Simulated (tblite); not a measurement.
**C4H11N (tert-butylamine) at GFN1-xTB**

What is the electronic atomisation energy of C4H11N (tert-butylamine) at GFN1-xTB? 

The results are computed with tblite 0.8.0.

11 further runs of the same task are left out: 11 set aside as unsound or not needed.

**The experiment to reproduce.**

CRC Handbook of Chemistry and Physics quotes, for the gas at 298.15 K: atomisation enthalpy 5858.9 kJ/mol.

The runs below are set against these values where they give the same quantity.

**1. The structure to begin with**

C4H11N: 16 atoms, total charge 0, spin state singlet. SMILES: `CC(C)(C)N`. Geometry: relaxed at PBE0-D4/def2-TZVP. This is one conformer, not always the lowest.

Bond lengths: C1–C2 1.523 Å, C2–C3 1.523 Å, C2–C4 1.530 Å, C2–N5 1.464 Å, C1–H6 1.092 Å, C1–H7 1.094 Å, C1–H8 1.092 Å, C3–H9 1.094 Å, C3–H10 1.092 Å, C3–H11 1.092 Å, C4–H12 1.094 Å, C4–H13 1.094 Å, C4–H14 1.094 Å, N5–H15 1.014 Å, N5–H16 1.014 Å. Some angles: C1–C2–C3 110.0°, C1–C2–C4 109.8°, C1–C2–N5 107.4°, C3–C2–C4 109.8°, C3–C2–N5 107.4°, C4–C2–N5 112.4°, C2–C1–H6 110.3°, C2–C1–H7 110.8°, C2–C1–H8 111.0°, C2–C3–H9 110.8°.

**2. Energy and forces at GFN1-xTB**

File geom.xyz:

```xyz
16

C     -0.239600     0.658600    -1.338700
C     -0.060500     0.097800     0.065900
C      1.355300     0.368900     0.557100
C     -0.325800    -1.408700     0.058800
N     -0.977400     0.822100     0.947900
H     -0.050800     1.733700    -1.344200
H     -1.260100     0.490800    -1.696400
H      0.443500     0.177300    -2.042300
H      1.492100    -0.009500     1.574800
H      1.554700     1.442100     0.564700
H      2.092300    -0.121800    -0.082800
H     -0.212700    -1.824800     1.064200
H      0.365500    -1.938200    -0.603300
H     -1.344000    -1.619200    -0.281400
H     -0.896300     0.471000     1.896000
H     -1.936300     0.660000     0.659900
```

File job.py:

```python
# GFN1-xTB energy and gradient with ASE
import json
import numpy as np
from ase.io import read
from tblite.ase import TBLite
from ase.units import Hartree
from ase.units import Debye

molecule = read("geom.xyz")
start = molecule.get_positions()

molecule.calc = TBLite(method="GFN1-xTB", accuracy=0.1, spin_polarization=1.0)
print(f"Energy: {molecule.get_potential_energy() / Hartree:.6f} Eh")
print(f"Dipole: {np.linalg.norm(molecule.get_dipole_moment()) / Debye:.4f} D")
print("Charges:", np.round(molecule.get_charges(), 4))
print("Forces (eV/angstrom):")
for a, F in zip(molecule, molecule.get_forces()):
    print(f"{a.symbol:<2} {F[0]:11.6f} {F[1]:11.6f} {F[2]:11.6f}")
json.dump(dict(energy=molecule.get_potential_energy(), forces=molecule.get_forces().tolist(), dipole=molecule.get_dipole_moment().tolist(), charges=molecule.get_charges().tolist(),
               symbols=molecule.get_chemical_symbols(), start=start.tolist(), final=molecule.positions.tolist()), open("results.json", "w"))
```

Started as:

```
$ python job.py
```

Log:

```text
------------------------------------------------------------
  cycle        total energy    energy error   density error
------------------------------------------------------------
      1     -17.58752436584  -1.7811273E+01   3.9845685E-01
      2     -17.61556802795  -2.8043662E-02   2.2907137E-01
      3     -17.61680638286  -1.2383549E-03   2.8904753E-02
      4     -17.61747626202  -6.6987916E-04   3.3371179E-03
      5     -17.61749048071  -1.4218692E-05   4.1145193E-04
      6     -17.61749116221  -6.8149742E-07   9.0208211E-05
      7     -17.61749117971  -1.7494266E-08   7.2043591E-06
      8     -17.61749117989  -1.8265212E-10   1.9379410E-06
------------------------------------------------------------

 total:                                   0.032 sec
Energy: -17.617491 Eh
Dipole: 1.8050 D
Charges: [-0.1003  0.1636 -0.1003 -0.1133 -0.4982  0.0355  0.0282  0.0254  0.0282
  0.0355  0.0254  0.0278  0.0306  0.0278  0.1921  0.1921]
Forces (eV/angstrom):
C    -0.132551    0.113316   -0.407905
C     0.008080    0.157087    0.014128
C     0.391771    0.018437    0.213447
C    -0.270071   -0.398673    0.166136
N    -0.101275   -0.222043    0.052930
H     0.005061   -0.044623    0.023078
H     0.068229    0.009208    0.079743
H     0.008490    0.032913    0.073451
H    -0.063462    0.033576   -0.078182
H    -0.028790   -0.039346   -0.016485
H    -0.066091    0.046509   -0.012862
H    -0.016420    0.069519   -0.059857
H    -0.019459    0.176091    0.043207
H     0.065764    0.054593    0.037737
H     0.140857   -0.014903    0.013760
H     0.009867    0.008339   -0.142324
```

Wall time 1.8 s (1 thread of Intel Xeon at 2.50GHz (Skylake/Cascade Lake), shared host).

**3. The C atom: a single-point energy at GFN1-xTB**

File run.py:

```python
"""GFN1-xTB single point"""
import json
import numpy as np
from tblite.interface import Calculator

symbols = ["C"]
numbers = np.array([6])
positions = np.array([  # bohr
    [0.000000, 0.000000, 0.000000],
])

calc = Calculator("GFN1-xTB", numbers, positions, charge=0, uhf=2)
calc.set("accuracy", 0.1)
calc.add("spin-polarization", 1.0)
res = calc.singlepoint()

print(f"E(total): {res.get('energy') * 2625.4996:.8f} kJ/mol")
eps = np.atleast_2d(res.get("orbital-energies")) * 27.211386
occ = np.atleast_2d(res.get("orbital-occupations"))
filled = occ.sum(axis=0) if eps.shape[0] == 1 else occ[0]
homo = np.nonzero(filled > 0.5)[0].max()
print("  MO   occupation   energy/eV")
for i in range(max(0, homo - 4), min(eps.shape[1], homo + 5)):
    print(f"{i + 1:4d} {filled[i]:10.4f} {eps[0, i]:12.4f}")
mu = res.get("dipole") * 2.541746
print(f"Dipole moment: {np.linalg.norm(mu):.4f} D, components " + " ".join(f"{c:.4f}" for c in mu))
q = res.get("charges")
print("Charges:", " ".join(f"{s}{i + 1}={c:+.4f}" for i, (s, c) in enumerate(zip(symbols, q))))
out = {k: np.asarray(res.get(k)).tolist() for k in ("energy", "gradient", "charges", "dipole", "orbital-energies", "orbital-occupations")}
out.update(symbols=symbols, positions=(positions * 0.529177210903).tolist())
json.dump(out, open("results.json", "w"))
```

Run the same way, it converges to -1.78467 Eh (log not shown).

**4. The H atom: the energy at GFN1-xTB**

File job.py:

```python
import json
import numpy as np
from tblite.interface import Calculator

symbols = ["H"]
numbers = np.array([1])
positions = np.array([  # bohr
    [0.000000, 0.000000, 0.000000],
])

calc = Calculator("GFN1-xTB", numbers, positions, charge=0, uhf=1)
calc.set("accuracy", 0.1)
calc.add("spin-polarization", 1.0)
result = calc.singlepoint()

print(f"Energy: {result.get('energy') * 627.5095:.8f} kcal/mol")
eps = np.atleast_2d(result.get("orbital-energies")) * 27.211386
occ = np.atleast_2d(result.get("orbital-occupations"))
filled = occ.sum(axis=0) if eps.shape[0] == 1 else occ[0]
homo = np.nonzero(filled > 0.5)[0].max()
print("  MO   occupation   energy/eV")
for i in range(max(0, homo - 4), min(eps.shape[1], homo + 5)):
    print(f"{i + 1:4d} {filled[i]:10.4f} {eps[0, i]:12.4f}")
mu = result.get("dipole") * 2.541746
print(f"dipole: {np.linalg.norm(mu):.4f} D, components " + " ".join(f"{c:.4f}" for c in mu))
q = result.get("charges")
print("Charges:", " ".join(f"{s}{i + 1}={c:+.4f}" for i, (s, c) in enumerate(zip(symbols, q))))
out = {k: np.asarray(result.get(k)).tolist() for k in ("energy", "gradient", "charges", "dipole", "orbital-energies", "orbital-occupations")}
out.update(symbols=symbols, positions=(positions * 0.529177210903).tolist())
json.dump(out, open("results.json", "w"))
```

Run the same way, it converges to -0.43724 Eh (log not shown).

**5. The N atom: the energy at GFN1-xTB**

File xtb_job.py:

```python
"""GFN1-xTB single point with ASE"""
import json
import numpy as np
from ase import Atoms
from ase.units import Bohr
from tblite.ase import TBLite
from ase.units import Hartree
from ase.units import Debye

molecule = Atoms(["N"], positions=Bohr * np.array([
    [0.000000, 0.000000, 0.000000],
]))
start = molecule.get_positions()

molecule.calc = TBLite(
    method="GFN1-xTB",
    multiplicity=4,
    accuracy=0.1,
    spin_polarization=1.0,
)
print(f"Energy: {molecule.get_potential_energy() / Hartree:.6f} Eh")
print(f"Dipole: {np.linalg.norm(molecule.get_dipole_moment()) / Debye:.4f} D")
print("Charges:", np.round(molecule.get_charges(), 4))
json.dump(dict(energy=molecule.get_potential_energy(), forces=molecule.get_forces().tolist(), dipole=molecule.get_dipole_moment().tolist(), charges=molecule.get_charges().tolist(),
               symbols=molecule.get_chemical_symbols(), start=start.tolist(), final=molecule.positions.tolist()), open("results.json", "w"))
```

Run the same way, it converges to -3.00978 Eh (log not shown).

**6. Outcome**

Level: GFN1-xTB.

```
                                     quantity         value
                       molecule: total energy  -17.61749 Eh
                      molecule: dipole moment        1.80 D
           molecule: largest force on an atom    0.509 eV/Å
                         C atom: total energy   -1.78467 Eh
                        C atom: dipole moment        0.00 D
C atom: HOMO energy (as the program lists it)     -11.29 eV
             C atom: largest force on an atom    0.000 eV/Å
                         H atom: total energy   -0.43724 Eh
                        H atom: dipole moment        0.00 D
H atom: HOMO energy (as the program lists it)     -12.87 eV
             H atom: largest force on an atom    0.000 eV/Å
                         N atom: total energy   -3.00978 Eh
                        N atom: dipole moment        0.00 D
             N atom: largest force on an atom    0.000 eV/Å
                electronic atomisation energy     72.365 eV
```

What this shows: Taking the molecule apart into free atoms costs 72.36 eV (6982 kJ/mol), before zero-point energy and without spin-orbit coupling. The largest force (molecule) is 0.51 eV/Å: the shape isn't a stationary point for this species at this level. Tight-binding and semi-empirical models aren't fitted to free atoms, so this value can be far from the true one. Mulliken charges (molecule) run from -0.50 on N5 to +0.19 on H16.
